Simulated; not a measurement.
# ScPt: response to strain

Aim: deform ScPt (zz strain of +1 %) and compute stress, forces and field gradients with LAPW, PAW and all-electron datasets made for the crystal.

Computed with an electronic-structure code (DFT LDA, scalar-relativistic, unless a step's input says otherwise).

## 1. Starting point

It takes space group Pm-3m (No. 221, cubic). Conventional cell: a = 3.270 Å, b = 3.270 Å, c = 3.270 Å, α = 90.00°, β = 90.00°, γ = 90.00°. Around Sc (site symmetry m-3m) lie 8 Pt at 2.83 Å. Around Pt (site symmetry m-3m) lie 8 Sc at 2.83 Å.

As a file:

```
Sc Pt
1.0
     3.27000    0.00000    0.00000
     0.00000    3.27000    0.00000
     0.00000    0.00000    3.27000
Sc Pt
1 1
Direct
  0.50000 0.50000 0.50000
  0.00000 0.00000 0.00000
```

Atoms are numbered in the order of the input: Sc1, Pt2.

## 2. The deformed structure

Space group Pm-3m before, P4/mmm after.

## 3. LAPW, all electrons

The input, input.yaml:

```yaml
crystal:
  lattice:
    - [3.27, 0.0, 0.0]
    - [0.0, 3.27, 0.0]
    - [0.0, 0.0, 3.3027]
  atoms:
    - { symbol: Sc, position: [0.5, 0.5, 0.5] }
    - { symbol: Pt, position: [0.0, 0.0, 0.0] }
kpoints:
  mp_grid: { grid: [10, 10, 10] }
  band_path:
    path:
      - [0.0, 0.0, 0.0]
      - [0.0, 0.5, 0.0]
      - [0.5, 0.5, 0.0]
      - [0.0, 0.0, 0.0]
      - [0.0, 0.0, 0.5]
      - [0.0, 0.5, 0.5]
      - [0.5, 0.5, 0.5]
      - [0.0, 0.0, 0.5]
      - [0.0, 0.5, 0.0]
    npoints: 5
scf:
  occupations: { method: fermi_dirac, width: 0.05 }
hamiltonian:
  xc: lda
  pseudopotentials: { kind: all_electron, lapw: { basis_error: 0.00025 } }
output:
  forces: true
  stress: true
  eigenvalues: true
```

On the command line:

```
> dft run input.yaml --threads 1 --pin off --max-ram 3072MiB --backend cpu --events-out ev --progress --plain --runs-dir out
```

Log, shortened:

```text
LAPW: plane waves up to 8.451 Å⁻¹, error target 2.5e-4 eV per atom; small_component_spin mean_spin; Sc in spheres of 1.373 Å, 17 of its electrons in bands, Dirac shells []; Pt in spheres of 1.468 Å, 42 of its electrons in bands, Dirac shells []
[...]
Pseudopotentials: kind: all_electron
Pseudopotential: Sc, LAPW, valence charge 17, Koelling and Harmon's equation, gaussian nucleus
Pseudopotential: Pt, LAPW, valence charge 42, Koelling and Harmon's equation, gaussian nucleus
Functional definition: SPW92
[...]
Crystal: 2 atoms, lattice volume = 35.315 Å³
Basis set: ecut = 272.1212966018923 eV, 365 PW (Γ), exchange–correlation at level 2
Bands: 36, of which v1, the nominal top of the filled ones, is band 30 counted from 1 (29 counted from 0)
Symmetry: 16 space group operations
Space group: P4/mmm (ITA 123), of the structure as read, at distance tolerance 3.3e-5 Å
k-points: 126 of 1000
[...]
SCF iter   1: F=—  HF=-521431.526514 eV  |F-HF|=—  |Δ(HF+E_count)|=         —  Δρ=3.23e-2  dr2=3.62e-1  ethr=6.12e-4  ⟨swp⟩=2.4  Hψ=28884  notcnv=0
[...]
the basis was enlarged: its passes take 405.4 KiB over the memory plan, 1 of 1 planned eigensolver slots
[...]
SCF iter  11: F=-521430.767193 eV  HF=-521430.767193 eV  |F-HF|=1.51e-9  |Δ(HF+E_count)|=   3.44e-8  Δρ=3.75e-6  dr2=6.31e-9  ethr=1.87e-10  ⟨swp⟩=2.0  Hψ=13609  notcnv=0
[...]
NSCF: frozen V_eff on 41 k-points
SCF converged after 11 iterations
Free energy (F): -521430.767193 eV
[...]
E sigma→0 (E₀):  -521430.759816 eV
Entropy (-TS):   -0.014753 eV (-7.376 meV/atom)
Fermi energy:    19.228739 eV
[...]
--- Forces (eV/Å), atoms counted from 1 ---
  atom   1  Sc     0.00000000     0.00000000     0.00000000
  atom   2  Pt    -0.00000000    -0.00000000     0.00000000
[...]
--- Stress (GPa, compression-positive) ---
       -6.753335       0.000000       0.000000
        0.000000      -6.753335       0.000000
        0.000000       0.000000      -6.769660
  P = ⅓ Tr σ = -6.7588 GPa (-67.588 kbar)
--- Band table (eV; the first three rows and the last of 126) ---
[...]
```

It took 29 s on 1 thread of Intel Xeon 6975P-C (Granite Rapids), shared host; peak memory 0.67 GiB.

This run gives: pressure -6.76 GPa; no gap.

## 4. PAW on the default files

The input, input.yaml:

```yaml
crystal:
  lattice:
    - [3.27, 0.0, 0.0]
    - [0.0, 3.27, 0.0]
    - [0.0, 0.0, 3.3027]
  atoms:
    - { symbol: Sc, position: [0.5, 0.5, 0.5] }
    - { symbol: Pt, position: [0.0, 0.0, 0.0] }
kpoints:
  mp_grid: { grid: [10, 10, 10] }
scf:
  occupations: { method: fermi_dirac, width: 0.05 }
hamiltonian:
  xc: lda
  pseudopotentials: { kind: paw }
output:
  forces: true
  stress: true
  eigenvalues: true
  efg: { contact_densities: true }
  write_density: true
  write_potential: true
  elf: true
  volumetric_format: npy
```

On the command line:

```
> dft run input.yaml --threads 1 --pin off --max-ram 3072MiB --backend cpu --events-out ev --progress --plain --runs-dir out
```

Log, shortened:

```text
Pt: output.efg is read without spin–orbit coupling, which moves field gradients at and beside such atoms by some per cent and up to a factor of two; PAW files take it under magnetization.noncollinear and magnetization.spin_orbit
[...]
Pseudopotentials: kind: paw
Pseudopotential: Sc, paw, valence charge 11, recommended cutoff 420 eV (normal)
Pseudopotential: Pt, paw, valence charge 18, recommended cutoff 420 eV (normal)
Functional definition: SPW92
[...]
Crystal: 2 atoms, lattice volume = 35.315 Å³
Basis set: ecut = 420 eV, 707 PW (Γ)
Bands: 19, of which v1, the nominal top of the filled ones, is band 15 counted from 1 (14 counted from 0)
Symmetry: 16 space group operations
Space group: P4/mmm (ITA 123), of the structure as read, at distance tolerance 3.3e-5 Å
k-points: 126 of 1000
[...]
  atom   1  Sc     0.00000000     0.00000000     0.00000000
  atom   2  Pt    -0.00000000    -0.00000000     0.00000000
[...]
--- Stress (GPa, compression-positive) ---
       -6.775845       0.000000       0.000000
        0.000000      -6.775845       0.000000
        0.000000       0.000000      -6.793225
  P = ⅓ Tr σ = -6.7816 GPa (-67.816 kbar)
--- PAW observables at the nuclei: V_zz in 10²¹ V/m², potentials from the cell's mean, atoms counted from 1 ---
  atom   1  Sc V_zz =    -0.071442   η = 0.0000   by run symmetry: allowed
            electrostatic potential = -2377.860117 V   contact ρ = 48237.175563 e/Å³
  atom   2  Pt V_zz =    -0.450176   η = 0.0000   by run symmetry: allowed
            electrostatic potential = -16119.784069 V   contact ρ = 12038823.547498 e/Å³
--- Band table (eV; the first three rows and the last of 126) ---
  k-point 0: bands = ["-82.0771", "-36.1770", "-36.1770", "-36.1742", "-32.7009", "-11.5105", "-11.5021", "-11.5021", "8.6000", "11.4910", "11.4928", "13.8244", "13.8244", "13.8758", "18.0201", "18.1006", "20.0449", "20.0476", "20.0476"]
[...]
```

It took 3.8 s on 1 thread of Intel Xeon 6975P-C (Granite Rapids), shared host; peak memory 0.47 GiB.

This run gives: pressure -6.78 GPa; no gap; Vzz Sc1 -0.07 (η = 0.00), Pt2 -0.45 (η = 0.00) (10²¹ V/m²).

Density in a lattice plane of the grid's cell (edges 3.27 and 3.30 Å, at 0.000 of the third edge), which holds Pt.

Values in e/Å³, 12 rows by 12 columns:
```
10.32  8.62  4.87  1.68  0.55  0.26  0.21  0.26  0.55  1.68  4.87  8.62
 6.02  4.82  2.53  0.94  0.40  0.23  0.19  0.23  0.40  0.94  2.53  4.82
 2.05  1.63  0.93  0.49  0.28  0.19  0.16  0.19  0.28  0.49  0.93  1.63
 0.60  0.53  0.40  0.28  0.20  0.15  0.14  0.15  0.20  0.28  0.40  0.53
 0.27  0.25  0.22  0.18  0.15  0.12  0.11  0.12  0.15  0.18  0.22  0.25
 0.21  0.21  0.19  0.16  0.14  0.11  0.11  0.11  0.14  0.16  0.19  0.21
 0.27  0.25  0.22  0.18  0.15  0.12  0.11  0.12  0.15  0.18  0.22  0.25
 0.60  0.53  0.40  0.28  0.20  0.15  0.14  0.15  0.20  0.28  0.40  0.53
 2.05  1.63  0.93  0.49  0.28  0.19  0.16  0.19  0.28  0.49  0.93  1.63
 6.02  4.82  2.53  0.94  0.40  0.23  0.19  0.23  0.40  0.94  2.53  4.82
10.32  8.62  4.87  1.68  0.55  0.26  0.21  0.26  0.55  1.68  4.87  8.62
12.15 10.35  6.10  2.13  0.63  0.28  0.22  0.28  0.63  2.13  6.10 10.35
```
Columns run along the first of these edges and rows up along the second, over one cell in 12 and 12 even steps from the bottom left corner. Atoms in the plane (fractional): Pt at (0.00, 0.00).

ELF in the same plane.

Ten even steps from '0' (0.14) to '9' (0.69):
```
999987533222222233578999
999986433233233233468999
998865433333333333456889
777654333333333333345677
555443333333333333334455
333333344332223344333333
222333443322122334433322
222333333211011233333322
222333332100000123333322
222333322100000122333322
222333332100000123333322
222333333211011233333322
222333443322122334433322
333333344332223344333333
555443333333333333334455
777654333333333333345677
998865433333333333456889
999986433233233233468999
999987533222222233578999
999987533222222233578999
```
Columns run along the first of these edges and rows up along the second, over one cell in 24 and 20 even steps from the bottom left corner. Atoms in the plane (fractional): Pt at (0.00, 0.00).

Both are smooth fields of the valence electrons: close to the nuclei they are not physical.

## 5. All-electron PAW on datasets made for the crystal

input.yaml, as its differences from that of step 4:

```diff
@@ -14,3 +14,3 @@
   xc: lda
-  pseudopotentials: { kind: paw }
+  pseudopotentials: { kind: all_electron, datasets: crystal }
 output:
@@ -20,5 +20 @@
   efg: { contact_densities: true }
-  write_density: true
-  write_potential: true
-  elf: true
-  volumetric_format: npy
```

On the command line:

```
> dft run input.yaml --threads 1 --pin off --max-ram 3072MiB --backend cpu --events-out ev --progress --plain --runs-dir out
```

Log, shortened:

```text
[...]
band count auto-derived: 21 (N_el = 29.0; filled up to band 15; 19 by the electrons, moments and atoms)
Pt: output.efg is read without spin–orbit coupling, which moves field gradients at and beside such atoms by some per cent and up to a factor of two; PAW files take it under magnetization.noncollinear and magnetization.spin_orbit
[...]
Pseudopotentials: kind: all_electron
Pseudopotential: Sc, paw, valence charge 11, recommended cutoff 260 eV (normal), Koelling and Harmon's equation, gaussian nucleus
Pseudopotential: Pt, paw, valence charge 18, recommended cutoff 260 eV (normal), Koelling and Harmon's equation, gaussian nucleus
Functional definition: SPW92
[...]
Crystal: 2 atoms, lattice volume = 35.315 Å³
Basis set: ecut = 260 eV, 341 PW (Γ)
Bands: 21, of which v1, the nominal top of the filled ones, is band 15 counted from 1 (14 counted from 0)
[...]
  atom   1  Sc     0.00000000     0.00000000     0.00000000
  atom   2  Pt    -0.00000000    -0.00000000     0.00000000
[...]
--- Stress (GPa, compression-positive) ---
       -6.751903       0.000000       0.000000
        0.000000      -6.751903       0.000000
        0.000000       0.000000      -6.767756
  P = ⅓ Tr σ = -6.7572 GPa (-67.572 kbar)
--- PAW observables at the nuclei: V_zz in 10²¹ V/m², potentials from the cell's mean, atoms counted from 1 ---
  atom   1  Sc V_zz =    -0.072653   η = 0.0000   by run symmetry: allowed
            electrostatic potential = -2374.773854 V   contact ρ = 48282.147225 e/Å³
  atom   2  Pt V_zz =    -0.466375   η = 0.0000   by run symmetry: allowed
            electrostatic potential = -16113.391913 V   contact ρ = 12031462.454126 e/Å³
--- Band table (eV; the first three rows and the last of 126) ---
  k-point 0: bands = ["-79.4855", "-33.5924", "-33.5924", "-33.5898", "-30.1280", "-8.9329", "-8.9244", "-8.9244", "11.1656", "14.0564", "14.0582", "16.3918", "16.3918", "16.4432", "20.5876", "20.6680", "22.6118", "22.6144", "22.6144"]
[...]
```

Run time: 11 s. Hardware: 1 thread of Intel Xeon 6975P-C (Granite Rapids), shared host; peak memory 0.59 GiB.

Read from it: pressure -6.76 GPa; no gap; Vzz Sc1 -0.07 (η = 0.00), Pt2 -0.47 (η = 0.00) (10²¹ V/m²).

## 6. Side by side

Stress (GPa, compression positive):

```
          method     xx     yy     zz    yz    xz    xy
            LAPW  -6.75  -6.75  -6.77  0.00  0.00  0.00
             PAW  -6.78  -6.78  -6.79  0.00  0.00  0.00
crystal datasets  -6.75  -6.75  -6.77  0.00  0.00  0.00
```

```
          method  pressure (GPa)  Vzz Sc1 (10²¹ V/m²)  Vzz Pt2 (10²¹ V/m²)  SCF cycles, all passes
            LAPW           -6.76                    –                    –                      11
             PAW           -6.78                -0.07                -0.45                       6
crystal datasets           -6.76                -0.07                -0.47                      10
```

## 7. What came out

| quantity | value |
| --- | --- |
| pressure | LAPW -6.76, PAW -6.78, crystal datasets -6.76 GPa |
| largest shear or deviatoric stress (LAPW) | 0.01 GPa |

The largest part of the stress beyond the pressure is 0.01 GPa in size, in the zz component; the atoms are carried along and not relaxed. No run of the undeformed cell stands beside it, so the pressure holds what the given cell had before the change. PAW: stress within 0.02 GPa of LAPW. Crystal datasets: stress within 0.01 GPa of LAPW. Spin-orbit coupling is left out, though the cell holds Pt; in elements this heavy it can shift bands and gaps by tenths of an eV.
